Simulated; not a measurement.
# TlCrSe2: magnetic states

This session on TlCrSe2 sets out to sweep the held total moment.

Program: an electronic-structure code. Level of theory: DFT PBEsol, scalar-relativistic, plane waves, PAW. These are calculated values, not measurements.

1 further run of the same task is left out (it didn't finish).

## Step 1: The system as given

It takes space group R-3m (No. 166, trigonal). Conventional cell: a = 3.589 Å, b = 3.589 Å, c = 27.670 Å, α = 90.00°, β = 90.00°, γ = 120.00°. Cr (site symmetry -3m) is surrounded by 6 Se at 2.51 Å. Tl (site symmetry -3m) is surrounded by 2 Se at 3.19 Å and 6 Tl at 3.59 Å. Se (site symmetry 3m) has 3 Cr at 2.51 Å and 1 Tl at 3.19 Å as nearest neighbours.

Structure file:

```xyz
4
Lattice="1.7945 1.0360 9.2234 -1.7945 1.0360 9.2234 0.0000 -2.0721 9.2234" Properties=species:S:1:pos:R:3 pbc="T T T"
Cr    0.0000    0.0000    0.0000
Tl    0.0000    0.0000   13.8351
Se    0.0000    0.0000   10.6429
Se    0.0000    0.0000   17.0274
```

Source of the structure: the Materials Project (structure only). It is taken as it stands there.

## Step 2: The base run, which the others are set against

input.yaml reads:

```yaml
crystal:
  lattice:
    - [1.794473128, 1.0360395435, 9.223412]
    - [-1.794473128, 1.0360395435, 9.223412]
    - [0.0, -2.072079087, 9.223412]
  atoms:
    - { symbol: Cr, position: [0.0, 0.0, 0.0], spin: 2.9 }
    - { symbol: Tl, position: [0.5, 0.5, 0.5] }
    - { symbol: Se, position: [0.38463233, 0.38463233, 0.38463233], spin: -0.14 }
    - { symbol: Se, position: [0.61536767, 0.61536767, 0.61536767], spin: -0.14 }
basis:
  ecutwfc: 420
kpoints:
  mp_grid: { grid: [12, 12, 12] }
hamiltonian:
  xc: pbesol
scf:
  occupations: { method: gaussian, width: 0.1 }
output:
  forces: true
  stress: true
  eigenvalues: true
  populations: true
  write_density: true
  write_potential: true
  elf: true
  volumetric_format: npy
magnetization:
  spin_polarized: true
```

It was run beforehand and gave: -6373.6597 eV/atom at zero smearing, pressure -3.39 GPa, largest force 0.264 eV/Å, no gap on the mesh, site moments Cr +2.62, Se -0.14 (×2) μB, in 14 SCF cycles and 2.1 min.

## Step 3: Held total moment set to 0 μB

input.yaml reads:

```yaml
crystal:
  lattice:
    - [1.794473128, 1.0360395435, 9.223412]
    - [-1.794473128, 1.0360395435, 9.223412]
    - [0.0, -2.072079087, 9.223412]
  atoms:
    - { symbol: Cr, position: [0.0, 0.0, 0.0] }
    - { symbol: Tl, position: [0.5, 0.5, 0.5] }
    - { symbol: Se, position: [0.38463233, 0.38463233, 0.38463233] }
    - { symbol: Se, position: [0.61536767, 0.61536767, 0.61536767] }
basis:
  ecutwfc: 420
kpoints:
  mp_grid: { grid: [12, 12, 12] }
hamiltonian:
  xc: pbesol
scf:
  occupations: { method: gaussian, width: 0.1 }
  lower_state_search: "off"
output:
  forces: true
  stress: true
  eigenvalues: true
magnetization:
  spin_polarized: true
  initial_magnetization: 0.0
  spin_locking: { lock_magnetization: hard }
```

On the command line:

```bash
dft run input.yaml --threads 1 --pin off --max-ram 2560MiB --backend cpu --events-out ev --progress --plain --runs-dir out
```

Output, cut to the lines that bear on the results:

```text
Warning: output.stress: scf.convergence.dr2_threshold = 1e-7 eV (the SCF's general default) is looser than the 4e-10 eV advised for a printed stress (1e-10 eV for each atom of the cell: 4). What an SCF threshold leaves in a stress goes as its square root, and in the free energy as the [...]
Warning: RAYON_NUM_THREADS=1 ignored (pool sized by the plan → 1); use --threads N
[...]
Pseudopotentials: kind: paw
Pseudopotential: Cr, paw, valence charge 14, recommended cutoff 420 eV (normal), Cr.paw
Pseudopotential: Tl, paw, valence charge 13, recommended cutoff 420 eV (normal), Tl.paw
Pseudopotential: Se, paw, valence charge 16, recommended cutoff 420 eV (normal), Se.paw
Functional definition: PBEsol
[...]
Crystal: 4 atoms, lattice volume = 102.886 Å³
Basis set: ecut = 420 eV, 1969 PW (Γ), FFT grids on a1−a3, a2−a3, a3, exchange–correlation on 48×48×128 points (8 copies of the dense FFT grid, shifted against one another)
Bands: 36, of which v1, the nominal top of the filled ones, is band 30 counted from 1 (29 counted from 0)
Symmetry: 12 space group operations
Space group: R-3m (ITA 166), of the structure as read, at distance tolerance 4.7e-5 Å
k-points: 189 of 1728
[...]
SCF iter   1: F=—  HF=-25498.492673 eV  |F-HF|=—  |Δ(HF+E_count)|=         —  Δρ=6.11e-2 (↑6.11e-2 ↓6.11e-2)  dr2=6.31e1  dr2_m=0.00e0  M=0.000 μB ∫|m|=0.000 μB  β_m=0.30  ethr=3.10e-3  ⟨swp⟩=5.8  Hψ=23748  notcnv=0
[...]
spin=Collinear: Kerker preconditioning applied to the charge; magnetization (m = ρ↑ − ρ↓) channel mixes plain (no charge-response kernel on spin).
[...]
SCF iter  17: F=-25493.798940 eV  HF=-25493.798940 eV  |F-HF|=1.89e-9  |Δ(HF+E_count)|=  9.97e-10  Δρ=6.55e-7 (↑6.55e-7 ↓6.55e-7)  dr2=2.71e-9  dr2_m=0.00e0  M=0.000 μB ∫|m|=0.000 μB  ethr=1.69e-10  ⟨swp⟩=6.8  Hψ=20390  notcnv=0
[...]
SCF converged after 17 iterations
Stability checked in part: among states of this total moment the steps that led to this state did not find it unstable. No probe was made; neither looks for a lower state of another moment (fixed_total_moment; see scf.lower_state_search)
Magnetization: 0.0000 μB (29.5000 up, 29.5000 down)
Absolute magnetization: 0.0000 μB (∫|ρ↑−ρ↓|)
Spin contamination: 0.0000 ħ² per cell (⟨S²⟩ above its minimum at these occupations)
Per-site moments (μB) at R_I (Å): [(0.0, 1.0360539411701857), (0.0, 1.316803395463924), (0.0, 1.0360539411701861), (0.0, 1.0360539411701857)]
Free energy (F): -25493.798940 eV
[...]
E sigma→0 (E₀):  -25493.781934 eV
Entropy (-TS):   -0.034013 eV (-8.503 meV/atom)
Fermi energy:    8.458623 (↑ 8.458623, ↓ 8.458623) eV
[...]
--- Forces (eV/Å), atoms counted from 1 ---
  atom   1  Cr     0.00000000     0.00000000    -0.00000000
  atom   2  Tl     0.00000000     0.00000000    -0.00000000
  atom   3  Se     0.00000000     0.00000000    -0.51820601
  atom   4  Se     0.00000000    -0.00000000     0.51820601
[...]
--- Stress (GPa, compression-positive) ---
       -8.778186       0.000000       0.000000
        0.000000      -8.778186       0.000000
        0.000000       0.000000      -4.097317
  P = ⅓ Tr σ = -7.2179 GPa (-72.179 kbar)
--- Band table (eV; the first three rows and the last of 378) ---
[...]
```

Run time: 45 s. Hardware: 1 thread of Arm Neoverse V2, shared host; peak memory 0.96 GiB.

This run gives -6373.4455 eV/atom at zero smearing, pressure -7.22 GPa, largest force 0.518 eV/Å and no gap on the mesh. The log warns that no starting moments were given.

## Step 4: Held total moment set to 1 μB

input.yaml: that of step 3 with these lines changed.

```diff
@@ -25,3 +25,3 @@
   spin_polarized: true
-  initial_magnetization: 0.0
+  initial_magnetization: 1.0
   spin_locking: { lock_magnetization: hard }
```

On the command line:

```bash
dft run input.yaml --threads 1 --pin off --max-ram 2560MiB --backend cpu --events-out ev --progress --plain --runs-dir out
```

Output, cut to the lines that bear on the results:

```text
[...]
SCF converged after 16 iterations
Stability checked in part: among states of this total moment the steps that led to this state did not find it unstable. No probe was made; neither looks for a lower state of another moment (fixed_total_moment; see scf.lower_state_search)
Magnetization: 1.0000 μB (30.0000 up, 29.0000 down)
Absolute magnetization: 2.6543 μB (∫|ρ↑−ρ↓|, with the PAW one-centre terms)
Spin contamination: 0.5585 ħ² per cell (⟨S²⟩ above its minimum at these occupations)
Per-site moments (μB) at R_I (Å): [(1.6748900522101924, 1.0360539411701857), (-0.1453828410519255, 1.316803395463924), (-0.14973002878355612, 1.0360539411701861), (-0.14973002878355562, 1.0360539411701857)]
Free energy (F): -25494.066432 eV
[...]
E sigma→0 (E₀):  -25494.052308 eV
Entropy (-TS):   -0.028249 eV (-7.062 meV/atom)
Fermi energy:    8.472314 (↑ 8.051271, ↓ 8.893358) eV
[...]
--- Forces (eV/Å), atoms counted from 1 ---
  atom   1  Cr    -0.00000000    -0.00000000    -0.00000000
  atom   2  Tl     0.00000000     0.00000000    -0.00000000
  atom   3  Se     0.00000000     0.00000000    -0.44087422
  atom   4  Se    -0.00000000    -0.00000000     0.44087422
[...]
--- Stress (GPa, compression-positive) ---
       -6.541328       0.000000       0.000000
        0.000000      -6.541328       0.000000
        0.000000       0.000000      -3.586948
  P = ⅓ Tr σ = -5.5565 GPa (-55.565 kbar)
--- Band table (eV; the first three rows and the last of 378) ---
[...]
```

Wall time 90 s (1 thread of Arm Neoverse V2, shared host); peak memory 1.1 GiB.

Result: -6373.5131 eV/atom at zero smearing, pressure -5.56 GPa, largest force 0.441 eV/Å and no gap on the mesh. Site moments in spheres: Cr +1.67, Tl -0.15, Se -0.15 (×2) μB; cell moment 1.00 μB.

## Step 5: Held total moment: 1.5 μB

input.yaml: that of step 4 with these lines changed.

```diff
@@ -25,3 +25,3 @@
   spin_polarized: true
-  initial_magnetization: 1.0
+  initial_magnetization: 1.5
   spin_locking: { lock_magnetization: hard }
```

On the command line:

```bash
dft run input.yaml --threads 1 --pin off --max-ram 2560MiB --backend cpu --events-out ev --progress --plain --runs-dir out
```

Output, cut to the lines that bear on the results:

```text
[...]
SCF converged after 15 iterations
Stability checked in part: among states of this total moment the steps that led to this state did not find it unstable. No probe was made; neither looks for a lower state of another moment (fixed_total_moment; see scf.lower_state_search)
Magnetization: 1.5000 μB (30.2500 up, 28.7500 down)
Absolute magnetization: 3.2904 μB (∫|ρ↑−ρ↓|, with the PAW one-centre terms)
Spin contamination: 0.6455 ħ² per cell (⟨S²⟩ above its minimum at these occupations)
Per-site moments (μB) at R_I (Å): [(2.176969316256926, 1.0360539411701857), (-0.15565072184805406, 1.316803395463924), (-0.1671029300955435, 1.0360539411701861), (-0.16710293009554317, 1.0360539411701857)]
Free energy (F): -25494.299881 eV
[...]
E sigma→0 (E₀):  -25494.288632 eV
Entropy (-TS):   -0.022497 eV (-5.624 meV/atom)
Fermi energy:    8.516536 (↑ 8.017666, ↓ 9.015405) eV
[...]
--- Forces (eV/Å), atoms counted from 1 ---
  atom   1  Cr     0.00000000     0.00000000    -0.00000000
  atom   2  Tl    -0.00000000     0.00000000     0.00000000
  atom   3  Se    -0.00000000     0.00000000    -0.36767308
  atom   4  Se     0.00000000    -0.00000000     0.36767308
[...]
--- Stress (GPa, compression-positive) ---
       -5.043906       0.000000       0.000000
        0.000000      -5.043906       0.000000
        0.000000       0.000000      -3.201124
  P = ⅓ Tr σ = -4.4296 GPa (-44.296 kbar)
--- Band table (eV; the first three rows and the last of 378) ---
[...]
```

It took 90 s on 1 thread of Arm Neoverse V2, shared host; peak memory 1.1 GiB.

Result: -6373.5722 eV/atom at zero smearing, pressure -4.43 GPa, largest force 0.368 eV/Å and no gap on the mesh. Site moments in spheres: Cr +2.18, Tl -0.16, Se -0.17 (×2) μB; cell moment 1.50 μB.

## Step 6: Held total moment set to 2 μB

input.yaml: that of step 5 with these lines changed.

```diff
@@ -25,3 +25,3 @@
   spin_polarized: true
-  initial_magnetization: 1.5
+  initial_magnetization: 2.0
   spin_locking: { lock_magnetization: hard }
```

On the command line:

```bash
dft run input.yaml --threads 1 --pin off --max-ram 2560MiB --backend cpu --events-out ev --progress --plain --runs-dir out
```

Output, cut to the lines that bear on the results:

```text
Warning: output.stress: scf.convergence.dr2_threshold = 1e-7 eV (the SCF's general default) is looser than the 4e-10 eV advised for a printed stress (1e-10 eV for each atom of the cell: 4). What an SCF threshold leaves in a stress goes as its square root, and in the free energy as the [...]
Warning: RAYON_NUM_THREADS=1 ignored (pool sized by the plan → 1); use --threads N
[...]
Pseudopotentials: kind: paw
Pseudopotential: Cr, paw, valence charge 14, recommended cutoff 420 eV (normal), Cr.paw
Pseudopotential: Tl, paw, valence charge 13, recommended cutoff 420 eV (normal), Tl.paw
Pseudopotential: Se, paw, valence charge 16, recommended cutoff 420 eV (normal), Se.paw
Functional definition: PBEsol
[...]
Crystal: 4 atoms, lattice volume = 102.886 Å³
Basis set: ecut = 420 eV, 1969 PW (Γ), FFT grids on a1−a3, a2−a3, a3, exchange–correlation on 48×48×128 points (8 copies of the dense FFT grid, shifted against one another)
Bands: 37, of which v1, the nominal top of the filled ones, is band 30 counted from 1 (29 counted from 0)
[...]
Magnetization: 2.0000 μB (30.5000 up, 28.5000 down)
Absolute magnetization: 3.6675 μB (∫|ρ↑−ρ↓|, with the PAW one-centre terms)
Spin contamination: 0.6315 ħ² per cell (⟨S²⟩ above its minimum at these occupations)
Per-site moments (μB) at R_I (Å): [(2.5507469585345564, 1.0360539411701857), (-0.13840191116388614, 1.316803395463924), (-0.16631200105896382, 1.0360539411701861), (-0.16631200105896346, 1.0360539411701857)]
Free energy (F): -25494.542375 eV
[...]
E sigma→0 (E₀):  -25494.536008 eV
Entropy (-TS):   -0.012734 eV (-3.184 meV/atom)
Fermi energy:    8.456888 (↑ 8.038741, ↓ 8.875035) eV
[...]
--- Forces (eV/Å), atoms counted from 1 ---
  atom   1  Cr     0.00000000     0.00000000    -0.00000000
  atom   2  Tl     0.00000000     0.00000000     0.00000000
  atom   3  Se     0.00000000     0.00000000    -0.31678181
  atom   4  Se     0.00000000    -0.00000000     0.31678181
[...]
--- Stress (GPa, compression-positive) ---
       -3.623335       0.000000       0.000000
        0.000000      -3.623335       0.000000
        0.000000       0.000000      -2.807508
  P = ⅓ Tr σ = -3.3514 GPa (-33.514 kbar)
--- Band table (eV; the first three rows and the last of 378) ---
[...]
```

Wall time 97 s (1 thread of Arm Neoverse V2, shared host); peak memory 1.1 GiB.

This run gives -6373.6340 eV/atom at zero smearing, pressure -3.35 GPa, largest force 0.317 eV/Å and no gap on the mesh. Site moments in spheres: Cr +2.55, Tl -0.14, Se -0.17 (×2) μB; cell moment 2.00 μB.

(Part 1 of 2 ends here.)
